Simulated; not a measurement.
# Co3S4 (Fd-3m): seeking the equilibrium cell

Where does the pressure of Co3S4 (Fd-3m) vanish?

Program: an electronic-structure code. Level of theory: DFT PBE, scalar-relativistic, plane waves, PAW. These are calculated values, not measurements.

**1. The starting structure**

The structure is cubic, space group Fd-3m (No. 227). The conventional cell has a = 9.401 Å, b = 9.401 Å, c = 9.401 Å, α = 90.00°, β = 90.00°, γ = 90.00°. Around Co (site symmetry -43m) lie 4 S at 2.20 Å. Around Co (site symmetry -3m) lie 6 S at 2.26 Å. S (site symmetry 3m) is surrounded by 4 Co at 2.20 to 2.26 Å.

Coordinates:

```
Co S
1.0
     0.00000    4.70050    4.70050
     4.70050    0.00000    4.70050
     4.70050    4.70050    0.00000
Co S
6 8
Direct
  0.00000 0.00000 0.00000
  0.25000 0.25000 0.25000
  0.62500 0.62500 0.62500
  0.12500 0.62500 0.62500
  0.62500 0.62500 0.12500
  0.62500 0.12500 0.62500
  0.86500 0.86500 0.86500
  0.84500 0.38500 0.38500
  0.86500 0.86500 0.40500
  0.38500 0.84500 0.38500
  0.40500 0.86500 0.86500
  0.38500 0.38500 0.38500
  0.86500 0.40500 0.86500
  0.38500 0.38500 0.84500
```

Starting moments: Co 4.00 μB.

**2. First run, at the start cell**

input.yaml reads:

```yaml
crystal:
  lattice:
    - [0.0, 4.7005, 4.7005]
    - [4.7005, 0.0, 4.7005]
    - [4.7005, 4.7005, 0.0]
  atoms:
    - { symbol: Co, position: [0.0, 0.0, 0.0], spin: 4.0 }
    - { symbol: Co, position: [0.25, 0.25, 0.25], spin: 4.0 }
    - { symbol: Co, position: [0.625, 0.625, 0.625], spin: 4.0 }
    - { symbol: Co, position: [0.125, 0.625, 0.625], spin: 4.0 }
    - { symbol: Co, position: [0.625, 0.625, 0.125], spin: 4.0 }
    - { symbol: Co, position: [0.625, 0.125, 0.625], spin: 4.0 }
    - { symbol: S, position: [0.865, 0.865, 0.865] }
    - { symbol: S, position: [0.845, 0.385, 0.385] }
    - { symbol: S, position: [0.865, 0.865, 0.405] }
    - { symbol: S, position: [0.385, 0.845, 0.385] }
    - { symbol: S, position: [0.405, 0.865, 0.865] }
    - { symbol: S, position: [0.385, 0.385, 0.385] }
    - { symbol: S, position: [0.865, 0.405, 0.865] }
    - { symbol: S, position: [0.385, 0.385, 0.845] }
basis:
  ecutwfc: 420
  ecutrho_ratio: 4
kpoints:
  mp_grid: { grid: [6, 6, 6] }
hamiltonian:
  xc: pbe
scf:
  occupations: { method: gaussian, width: 0.05 }
output:
  forces: true
  stress: true
  eigenvalues: true
  populations: true
magnetization:
  spin_polarized: true
relax:
  f_tol: 0.01
  max_steps: 60
  cell: { stress_tol: 0.04 }
```

On the command line:

```console
$ dft run input.yaml --threads 8 --pin off --max-ram 22528MiB --backend cpu --events-out ev --progress --plain --runs-dir out
```

What it wrote:

```text
Warning: where an SCF of this run starts from atoms to list the orders of its open shells, Co (sites 0, 1, 2, 3, 4, 5, from 0) starts with 3.00 μB on its 3d shell, in the place of the 4.00 μB that the deck gives it: its open shells can hold no more by Hund's first rule. To start from spheres of the given moment, type scf.initial_density.shell_occupations: []
Warning: RAYON_NUM_THREADS=8 ignored (pool sized by the plan → 8); use --threads N
Engine: dft, x86_64-unknown-linux-gnu
Pseudopotentials: kind: paw
Pseudopotential: Co, paw, valence charge 17, recommended cutoff 420 eV (normal), Co.paw
Pseudopotential: S, paw, valence charge 6, recommended cutoff 420 eV (normal), S.paw
Functional definition: PBE
  parameter kappa = 0.804
  parameter beta = 0.06672455060314922
  exchange = pbe_x(kappa = kappa, mu = beta*pi^2/3)
  correlation = pbe_c(beta = beta)
Crystal: 14 atoms, lattice volume = 207.712 Å³
Basis set: ecut = 420 eV, 4015 PW (Γ), exchange–correlation on 90×90×90 points (8 copies of the dense FFT grid, shifted against one another)
Bands: 105, of which v1, the nominal top of the filled ones, is band 75 counted from 1 (74 counted from 0)
Symmetry: 48 space group operations
Space group: Fd-3m (ITA 227), of the structure as read, at distance tolerance 5.9e-5 Å
Magnetic group: BNS 227.128 (UNI 1630), of the structure as read, at distance tolerance 5.9e-5 Å
k-points: 16 of 216
Non-local potential: Co, projectors of the file, l = 0: 3, l = 1: 2, l = 2: 3, l = 3: 1
Non-local potential: S, projectors of the file, l = 0: 2, l = 1: 2, l = 2: 2
PAW form: soft (Blöchl's): semilocal exchange-correlation on the pseudo side does not see the compensation charge
PAW one-centre angular grid: Co, 590 points (default); XC on 64 Gauss nodes
PAW one-centre angular grid: S, 110 points (default); XC on 64 Gauss nodes
Initial density: superposition of atomic densities (chi_scale 0.1, normalization cell, long waves kept (reshape's long-wave potential 0.00 eV rms))
Starting moments: Σ|m| = 24 μB on 6 of 14 sites
Initial wavefunctions: pseudopotential atomic-orbital guess
Functional: x = pbe(κ = 0.804, μ = 0.2195149727645171), c = pbe(β = 0.06672455060314922)
SCF iter   1: F=—  HF=-37968.335764 eV  |F-HF|=—  |Δ(HF+E_count)|=         —  Δρ=6.44e-2 (↑6.44e-2 ↓2.87e-2)  dr2=6.04e0  dr2_m=2.14e0  M=14.595 μB ∫|m|=14.702 μB  β_m=0.30  ethr=3.10e-3  ⟨swp⟩=7.3  Hψ=14065  notcnv=0  defer=37
Mixer restart at iter 1: flushing history
preconditioner: auto → Kerker (q_TF=auto, 2.584 Å⁻¹)  [metal: Δε(μ)=0.006 eV  Ē_g=10.174 eV  σ=0.050 eV  W_gap=0.07  n_scr=58 (ndim 8)  ℏωp=26.0 eV  f_vac=0.000  D(μ)=30.47/eV (n_scr^D=530)]
spin=Collinear: Kerker preconditioning applied to the charge; magnetization (m = ρ↑ − ρ↓) channel mixes plain (no charge-response kernel on spin).
SCF iter   2: F=—  HF=-37967.039833 eV  |F-HF|=—  |Δ(HF+E_count)|=    1.30e0  Δρ=4.67e-2 (↑4.25e-2 ↓4.67e-2)  dr2=1.53e0  dr2_m=3.29e0  M=12.972 μB ∫|m|=13.180 μB  β_m=0.56  ethr=3.10e-3  ⟨swp⟩=2.2  Hψ=5033  notcnv=0  defer=487
SCF iter   3: F=—  HF=-37971.137688 eV  |F-HF|=—  |Δ(HF+E_count)|=    4.10e0  Δρ=6.54e-2 (↑4.19e-2 ↓6.54e-2)  dr2=2.73e0  dr2_m=5.21e0  M=10.124 μB ∫|m|=10.884 μB  β_m=0.78  ethr=1.02e-3  ⟨swp⟩=2.1  Hψ=4382  notcnv=0  defer=488
SCF iter   4: F=—  HF=-37975.125482 eV  |F-HF|=—  |Δ(HF+E_count)|=    3.99e0  Δρ=7.31e-2 (↑2.77e-2 ↓7.31e-2)  dr2=5.29e0  dr2_m=4.62e0  M=7.629 μB ∫|m|=8.911 μB  β_m=0.11  ethr=1.02e-3  ⟨swp⟩=2.0  Hψ=4021  notcnv=0  defer=511
SCF iter   5: F=—  HF=-37974.868150 eV  |F-HF|=—  |Δ(HF+E_count)|=   2.57e-1  Δρ=4.04e-2 (↑4.04e-2 ↓2.83e-2)  dr2=1.07e0  dr2_m=1.89e0  M=8.140 μB ∫|m|=9.231 μB  β_m=0.17  ethr=1.02e-3  ⟨swp⟩=2.8  Hψ=5294  notcnv=0  defer=511
SCF iter   6: F=—  HF=-37979.309793 eV  |F-HF|=—  |Δ(HF+E_count)|=    4.44e0  Δρ=3.37e-2 (↑3.37e-2 ↓1.23e-2)  dr2=2.29e0  dr2_m=3.91e-1  M=4.504 μB ∫|m|=5.454 μB  β_m=0.65  ethr=7.13e-4  ⟨swp⟩=3.2  Hψ=6534  notcnv=0  defer=501
SCF iter   7: F=—  HF=-37975.147055 eV  |F-HF|=—  |Δ(HF+E_count)|=         —  Δρ=8.41e-2 (↑7.02e-2 ↓8.41e-2)  dr2=9.89e-1  dr2_m=1.06e1  M=0.249 μB ∫|m|=1.738 μB  β_m=1.00  ethr=7.13e-4  ⟨swp⟩=3.4  Hψ=6552  notcnv=0  defer=505
Mixer restart at iter 7: flushing history
SCF iter   8: F=—  HF=-37979.229197 eV  |F-HF|=—  |Δ(HF+E_count)|=    4.08e0  Δρ=4.36e-2 (↑3.10e-2 ↓4.36e-2)  dr2=1.08e1  dr2_m=1.16e-1  M=0.808 μB ∫|m|=1.175 μB  β_m=0.65  ethr=3.33e-5  ⟨swp⟩=2.7  Hψ=7169  notcnv=0  defer=495
SCF iter   9: F=—  HF=-37980.772030 eV  |F-HF|=—  |Δ(HF+E_count)|=    1.54e0  Δρ=3.63e-2 (↑3.63e-2 ↓2.52e-2)  dr2=3.18e0  dr2_m=6.93e-2  M=1.059 μB ∫|m|=1.188 μB  β_m=0.54  ethr=3.33e-5  ⟨swp⟩=4.0  Hψ=9033  notcnv=0  defer=498
SCF iter  10: F=—  HF=-37979.597852 eV  |F-HF|=—  |Δ(HF+E_count)|=    1.17e0  Δρ=1.16e-2 (↑6.12e-3 ↓1.16e-2)  dr2=9.56e-1  dr2_m=2.95e-2  M=1.035 μB ∫|m|=1.164 μB  β_m=0.61  ethr=3.33e-5  ⟨swp⟩=3.9  Hψ=8237  notcnv=0  defer=496
SCF iter  11: F=—  HF=-37979.478995 eV  |F-HF|=—  |Δ(HF+E_count)|=   1.19e-1  Δρ=7.21e-3 (↑7.21e-3 ↓3.60e-3)  dr2=1.06e-1  dr2_m=1.51e-2  M=1.213 μB ∫|m|=1.277 μB  β_m=0.81  ethr=3.33e-5  ⟨swp⟩=3.1  Hψ=6725  notcnv=0  defer=496
SCF iter  12: F=—  HF=-37979.505745 eV  |F-HF|=—  |Δ(HF+E_count)|=   2.67e-2  Δρ=5.76e-3 (↑2.35e-3 ↓5.76e-3)  dr2=5.95e-2  dr2_m=1.58e-2  M=1.363 μB ∫|m|=1.439 μB  β_m=0.90  ethr=3.33e-5  ⟨swp⟩=2.0  Hψ=6735  notcnv=0  defer=496
SCF iter  13: F=—  HF=-37979.517344 eV  |F-HF|=—  |Δ(HF+E_count)|=   1.16e-2  Δρ=7.32e-3 (↑7.32e-3 ↓6.05e-3)  dr2=2.40e-1  dr2_m=4.06e-3  M=1.445 μB ∫|m|=1.532 μB  β_m=0.52  ethr=3.33e-5  ⟨swp⟩=2.0  Hψ=6224  notcnv=0  defer=496  recentre
SCF iter  14: F=—  HF=-37979.499217 eV  |F-HF|=—  |Δ(HF+E_count)|=   1.81e-2  Δρ=2.51e-3 (↑2.51e-3 ↓2.21e-3)  dr2=1.61e-2  dr2_m=4.24e-3  M=1.486 μB ∫|m|=1.584 μB  β_m=0.77  ethr=3.33e-5  ⟨swp⟩=2.0  Hψ=6542  notcnv=0  defer=496
SCF iter  15: F=—  HF=-37979.500357 eV  |F-HF|=—  |Δ(HF+E_count)|=   1.14e-3  Δρ=2.63e-4 (↑2.63e-4 ↓2.38e-4)  dr2=7.81e-4  dr2_m=5.12e-6  M=1.543 μB ∫|m|=1.681 μB  β_m=0.77  ethr=1.07e-5  ⟨swp⟩=2.1  Hψ=5033  notcnv=0  defer=496
SCF iter  16: F=—  HF=-37979.500372 eV  |F-HF|=—  |Δ(HF+E_count)|=   1.54e-5  Δρ=3.64e-4 (↑1.48e-4 ↓3.64e-4)  dr2=3.48e-4  dr2_m=3.35e-5  M=1.546 μB ∫|m|=1.689 μB  β_m=0.88  ethr=5.20e-7  ⟨swp⟩=2.1  Hψ=4705  notcnv=0  defer=496
SCF iter  17: F=—  HF=-37979.500433 eV  |F-HF|=—  |Δ(HF+E_count)|=   6.14e-5  Δρ=2.62e-4 (↑1.73e-4 ↓2.62e-4)  dr2=2.65e-4  dr2_m=4.03e-6  M=1.551 μB ∫|m|=1.699 μB  β_m=0.83  ethr=2.32e-7  ⟨swp⟩=1.7  Hψ=3562  notcnv=0  defer=496
SCF iter  18: F=—  HF=-37979.500413 eV  |F-HF|=—  |Δ(HF+E_count)|=   2.02e-5  Δρ=7.87e-5 (↑2.43e-5 ↓7.87e-5)  dr2=1.07e-5  dr2_m=2.66e-6  M=1.551 μB ∫|m|=1.699 μB  β_m=0.81  ethr=1.77e-7  ⟨swp⟩=2.0  Hψ=3682  notcnv=0  defer=496
SCF iter  19: F=—  HF=-37979.500447 eV  |F-HF|=—  |Δ(HF+E_count)|=   3.34e-5  Δρ=1.24e-5 (↑1.24e-5 ↓1.16e-5)  dr2=7.14e-7  dr2_m=9.56e-8  M=1.552 μB ∫|m|=1.701 μB  β_m=0.90  ethr=7.12e-9  ⟨swp⟩=2.2  Hψ=4747  notcnv=0  defer=496
SCF iter  20: F=—  HF=-37979.500447 eV  |F-HF|=—  |Δ(HF+E_count)|=   1.07e-7  Δρ=5.17e-6 (↑4.26e-6 ↓5.17e-6)  dr2=1.70e-7  dr2_m=1.51e-9  M=1.552 μB ∫|m|=1.701 μB  β_m=0.95  ethr=4.76e-10  ⟨swp⟩=2.1  Hψ=4437  notcnv=0  defer=496
SCF iter  21: F=—  HF=-37979.500447 eV  |F-HF|=—  |Δ(HF+E_count)|=   1.87e-8  Δρ=3.96e-6 (↑3.12e-6 ↓3.96e-6)  dr2=9.73e-8  dr2_m=6.49e-10  M=1.552 μB ∫|m|=1.701 μB  β_m=0.98  ethr=1.14e-10  ⟨swp⟩=1.0  Hψ=3360  notcnv=0  defer=496
SCF iter  22: F=-37979.500447 eV  HF=-37979.500447 eV  |F-HF|=3.13e-8  |Δ(HF+E_count)|=   1.28e-9  Δρ=2.48e-6 (↑1.50e-6 ↓2.48e-6)  dr2=3.45e-8  dr2_m=5.59e-10  M=1.552 μB ∫|m|=1.701 μB  ethr=6.49e-11  ⟨swp⟩=9.0  Hψ=15082  notcnv=0
SCF 1 converged in 22 iterations: F = -37979.500447 eV  dr2 = 3.45e-8
relax step   1: F+E_penalty+E_count = -37979.50044678 eV  Δ(F+E_penalty+E_count) = +0.000e0 eV  max|allowed force component| = 3.067e-1 eV/Å  Δτ_max = 0.0000 Å  P = -2.981 GPa  Ω = 207.712 Å³  (22 SCF iters, dr2 threshold 1.00e-7 eV, accepted)
[... 28 lines left out ...]
relax step   2: F+E_penalty+E_count = -37979.61998097 eV  Δ(F+E_penalty+E_count) = -1.195e-1 eV  max|allowed force component| = 2.330e-1 eV/Å  Δτ_max = 0.0181 Å  P = -1.916 GPa  Ω = 204.445 Å³  energy of the carried Pulay correction = +1.172e-3 eV  (18 SCF iters, dr2 threshold 1.40e-6 eV, accepted)
[... 21 lines left out ...]
relax step   3: F+E_penalty+E_count = -37979.64175797 eV  Δ(F+E_penalty+E_count) = -2.178e-2 eV  max|allowed force component| = 2.537e-1 eV/Å  Δτ_max = 0.0520 Å  P = +1.272 GPa  Ω = 198.248 Å³  energy of the carried Pulay correction = +3.446e-3 eV  (14 SCF iters, dr2 threshold 1.40e-6 eV, accepted)
[... 21 lines left out ...]
relax step   4: F+E_penalty+E_count = -37979.69053015 eV  Δ(F+E_penalty+E_count) = -4.877e-2 eV  max|allowed force component| = 2.402e-2 eV/Å  Δτ_max = 0.0218 Å  P = +0.212 GPa  Ω = 200.190 Å³  energy of the carried Pulay correction = +2.726e-3 eV  (15 SCF iters, dr2 threshold 1.40e-6 eV, accepted)
[... 20 lines left out ...]
relax step   5: F+E_penalty+E_count = -37979.69105430 eV  Δ(F+E_penalty+E_count) = -5.242e-4 eV  max|allowed force component| = 2.655e-3 eV/Å  Δτ_max = 0.0023 Å  P = -0.007 GPa  Ω = 200.568 Å³  energy of the carried Pulay correction = +2.587e-3 eV  (14 SCF iters, dr2 threshold 1.12e-7 eV, accepted)
[... 20 lines left out ...]
relax step   6: F+E_penalty+E_count = -37979.68875074 eV  Δ(F+E_penalty+E_count) = +2.304e-3 eV  max|allowed force component| = 2.683e-3 eV/Å  Δτ_max = 0.0000 Å  P = -0.016 GPa  Ω = 200.568 Å³  stress off target by 1.56e-2 GPa  SCF on the basis re-selected at this cell (its energy is not comparable with the rows above)  (14 SCF iters)
basis re-selected at this cell: Δ(F+E_penalty+E_count) = +2.304e-3 eV, ΔP = -0.009 GPa vs the last step (what re-selecting the basis moved, of the pressure what is left beyond the Pulay correction that the steps carried, after the strain that the cell walked since its last selection, with what the two solves' SCF thresholds leave and, on support functions, any second-order correction that the steps lacked; it is no measure of the basis error at this ecutwfc). This SCF's stress stands 1.56e-2 GPa from its target on what of the cell is left free (relax.cell.stress_tol is 4.00e-2 GPa) and its largest allowed force component is 2.68e-3 eV/Å (relax.f_tol is 1.00e-2 eV/Å): within both
SCF converged after 14 iterations
Magnetization: -0.0000 μB (75.0000 up, 75.0000 down)
Absolute magnetization: 0.0000 μB (∫|ρ↑−ρ↓|, with the PAW one-centre terms)
Spin contamination: 0.0000 ħ² per cell (⟨S²⟩ above its minimum at these occupations)
Per-site moments (μB) at R_I (Å): [(-1.9888816421065658e-7, 0.8775382461083363), (-1.988881643214034e-7, 0.8775382461083363), (-2.920543575492885e-8, 0.9315164688966303), (-2.9205435814717564e-8, 0.9315164688966304), (-2.9205435517297965e-8, 0.9315164688966303), (-2.920543609182552e-8, 0.9315164688966304), (-2.2819430322677245e-9, 0.8775382461083372), (-2.2819432270302837e-9, 0.8775382461083364), (-2.281943374901244e-9, 0.8775382461083363), (-2.2819432689432064e-9, 0.8775382461083364), (-2.28194327338384e-9, 0.8775382461083364), (-2.2819433542670367e-9, 0.8775382461083363), (-2.281943186273321e-9, 0.8775382461083364), (-2.2819432242937527e-9, 0.8775382461083364)]
Free energy (F): -37979.688751 eV
Harris-Foulkes:  -37979.688751 eV  (|F-HF|=1.46e-11)
Internal energy: -37979.673364 eV  (E = F + TS)
E sigma→0 (E₀):  -37979.681058 eV
Entropy (-TS):   -0.015386 eV (-1.099 meV/atom)
Fermi energy:    11.448748 eV
--- Per-component energies (eV) ---
  E_band       = -1983.304736
  E_kinetic    = 3593.118254
  E_local      = -24328.001205  (includes V_loc(G=0)·N_el)
  E_nonlocal   = 2959.213307
  E_hartree    = 10353.383800
  E_xc         = -1734.516615
  E_vxc        = -1936.553656  (∫ρ·V_xc dr)
  E_paw        = -13896.848958  (= ΣΔE_a)
  E_vpaw       = -2977.849538  (= ΣTr[D̂ρ^β])
  E_aug_tail   = 0.000582  (compensation charges beyond the density's cutoff)
  E_ewald      = -14926.022529
  E_smearing   = -0.015386  (= −TS)
  E_closure    = -0.000000  (closes the sum)
  Σ components = -37979.688751   (vs F -37979.688751, Δ=0.00e0)
--- Forces (eV/Å), atoms counted from 1 ---
  atom   1  Co     0.00000000     0.00000000     0.00000000
  atom   2  Co    -0.00000000    -0.00000000    -0.00000000
  atom   3  Co     0.00000000    -0.00000000    -0.00000000
  atom   4  Co     0.00000000    -0.00000000     0.00000000
  atom   5  Co     0.00000000    -0.00000000     0.00000000
  atom   6  Co     0.00000000    -0.00000000     0.00000000
  atom   7  S     -0.00268313    -0.00268313    -0.00268313
  atom   8  S      0.00268313    -0.00268313    -0.00268313
  atom   9  S      0.00268313     0.00268313    -0.00268313
  atom  10  S     -0.00268313     0.00268313    -0.00268313
  atom  11  S     -0.00268313     0.00268313     0.00268313
  atom  12  S      0.00268313     0.00268313     0.00268313
  atom  13  S      0.00268313    -0.00268313     0.00268313
  atom  14  S     -0.00268313    -0.00268313     0.00268313
  max |Σ_I F_I| component: 3.82e-17 eV/Å
--- Stress (GPa, compression-positive) ---
       -0.015617      -0.000000      -0.000000
       -0.000000      -0.015617      -0.000000
       -0.000000      -0.000000      -0.015617
  P = ⅓ Tr σ = -0.0156 GPa (-0.156 kbar)
--- Band table (eV; the first three rows and the last of 32) ---
  k-point 0 ↑: bands = ["-83.4493", "-83.4485", "-83.4485", "-83.4485", "-83.3354", "-83.3353", "-46.7994", "-46.7994", "-46.7994", "-46.7994", "-46.7994", "-46.7953", "-46.7953", "-46.7953", "-46.6700", "-46.6582", "-46.6582", "-46.6582", "-46.6488", "-46.6488", "-46.6488", "-46.6486", "-46.6486", "-46.6486", "-4.1105", "-2.0856", "-1.8031", "-1.8031", "-1.8031", "-1.4994", "-1.4994", "-1.4994", "3.7978", "4.4423", "4.4423", "4.4423", "4.8319", "5.3461", "5.3461", "7.2159", "7.2159", "7.2159", "7.2733", "7.2733", "7.6995", "7.6995", "7.6995", "7.7895", "7.7895", "7.7895", "8.9824", "8.9824", "8.9824", "9.2120", "9.2120", "9.5694", "9.5694", "9.5694", "9.7336", "9.9709", "9.9709", "9.9709", "10.0498", "10.0498", "10.4596", "10.4596", "10.4632", "10.4632", "10.4632", "10.5616", "10.5616", "10.5616", "10.6498", "10.6498", "10.6498", "12.6311", "12.6311", "12.6311", "13.4452", "13.4452", "13.4452", "13.9388", "13.9388", "13.9388", "13.9918", "13.9918", "15.9469", "15.9469", "15.9469", "16.8274", "17.3234", "17.3234", "17.3234", "17.6841", "18.1952", "18.6318", "18.6318", "19.0790", "19.0790", "19.0790", "19.8056", "19.8056", "19.8056", "20.3963", "20.3963"]
[... 3 lines left out ...]
--- Relaxed structure (5 steps of the walk, 5 accepted, 1 SCFs on fresh bases) ---
  F+E_penalty+E_count = -37979.68875074 eV   max|allowed force component| = 2.683e-3 eV/Å   (the final SCF, on the basis selected at the relaxed cell)
  cell:  # Å, volume = 200.5679 Å³
    - [4.012605393615565e-34, 4.64597788237794, 4.64597788237794]
    - [4.64597788237794, -3.5986064159427982e-34, 4.64597788237794]
    - [4.64597788237794, 4.64597788237794, 8.598440305511304e-35]
  atoms:
    - { symbol: Co, position: [5.55223809211201e-19, -3.0479645312781073e-19, -1.4333671038983545e-19] }
    - { symbol: Co, position: [0.25, 0.25, 0.25] }
    - { symbol: Co, position: [0.6249999999999999, 0.6249999999999999, 0.6249999999999999] }
    - { symbol: Co, position: [0.125, 0.6249999999999999, 0.6249999999999998] }
    - { symbol: Co, position: [0.6249999999999999, 0.6249999999999999, 0.125] }
    - { symbol: Co, position: [0.6249999999999999, 0.125, 0.6249999999999998] }
    - { symbol: S, position: [0.8678173848977765, 0.8678173848977765, 0.8678173848977765] }
    - { symbol: S, position: [0.8534521546933298, 0.3821826151022234, 0.3821826151022234] }
    - { symbol: S, position: [0.8678173848977765, 0.8678173848977765, 0.3965478453066703] }
    - { symbol: S, position: [0.3821826151022234, 0.8534521546933298, 0.3821826151022234] }
    - { symbol: S, position: [0.3965478453066703, 0.8678173848977765, 0.8678173848977766] }
    - { symbol: S, position: [0.3821826151022234, 0.3821826151022234, 0.3821826151022234] }
    - { symbol: S, position: [0.8678173848977765, 0.3965478453066703, 0.8678173848977766] }
    - { symbol: S, position: [0.3821826151022234, 0.3821826151022234, 0.8534521546933298] }
--- Löwdin populations: 14 sites ---
  site symbol       q [e]    m [muB]
     0     Co     16.4945    -0.0000
     1     Co     16.4945    -0.0000
     2     Co     16.4805    -0.0000
     3     Co     16.4805    -0.0000
     4     Co     16.4805    -0.0000
     5     Co     16.4805    -0.0000
     6      S      6.1892    -0.0000
     7      S      6.1892    -0.0000
     8      S      6.1892    -0.0000
     9      S      6.1892    -0.0000
    10      S      6.1892    -0.0000
    11      S      6.1892    -0.0000
    12      S      6.1892    -0.0000
    13      S      6.1892    -0.0000
  spilling = 0.010501 (of n_electrons = 150.000000)
```

Wall time 43 s (8 threads of Intel Xeon 6975P-C (Granite Rapids), shared host); peak memory 1.6 GiB.

The steps of the relaxation:

```
step  energy from step 1 (meV/atom)  largest force component (eV/Å)  pressure (GPa)  volume (Å³/atom)
   1                            0.0                           0.307           -2.98            14.837
   2                           -8.5                           0.233           -1.92            14.603
   3                          -10.1                           0.254            1.27            14.161
   4                          -13.6                           0.024            0.21            14.299
   5                          -13.6                           0.003           -0.01            14.326
   6                          -13.5                           0.003           -0.02            14.326
```

Step 1 is the start. Step 6 repeats the geometry before it on a plane-wave basis chosen anew for the final cell, which shifts the energy by +0.2 meV/atom.

Result: volume 14.326 Å³/atom, pressure -0.02 GPa, no gap, no moment left.

**3. Outcome**

```
         quantity                                                                      value
           volume                                                             14.326 Å³/atom
         pressure                                                                  -0.02 GPa
conventional cell  a = 9.292 Å, b = 9.292 Å, c = 9.292 Å, α = 90.00°, β = 90.00°, γ = 90.00°
  gap on the mesh                                                               none (metal)
```

**Reading.** The volume went from 14.84 to 14.33 Å³/atom (-3.4 %), where 0.02 GPa is left. A run loses the moments it was seeded with; other starts can end magnetic.
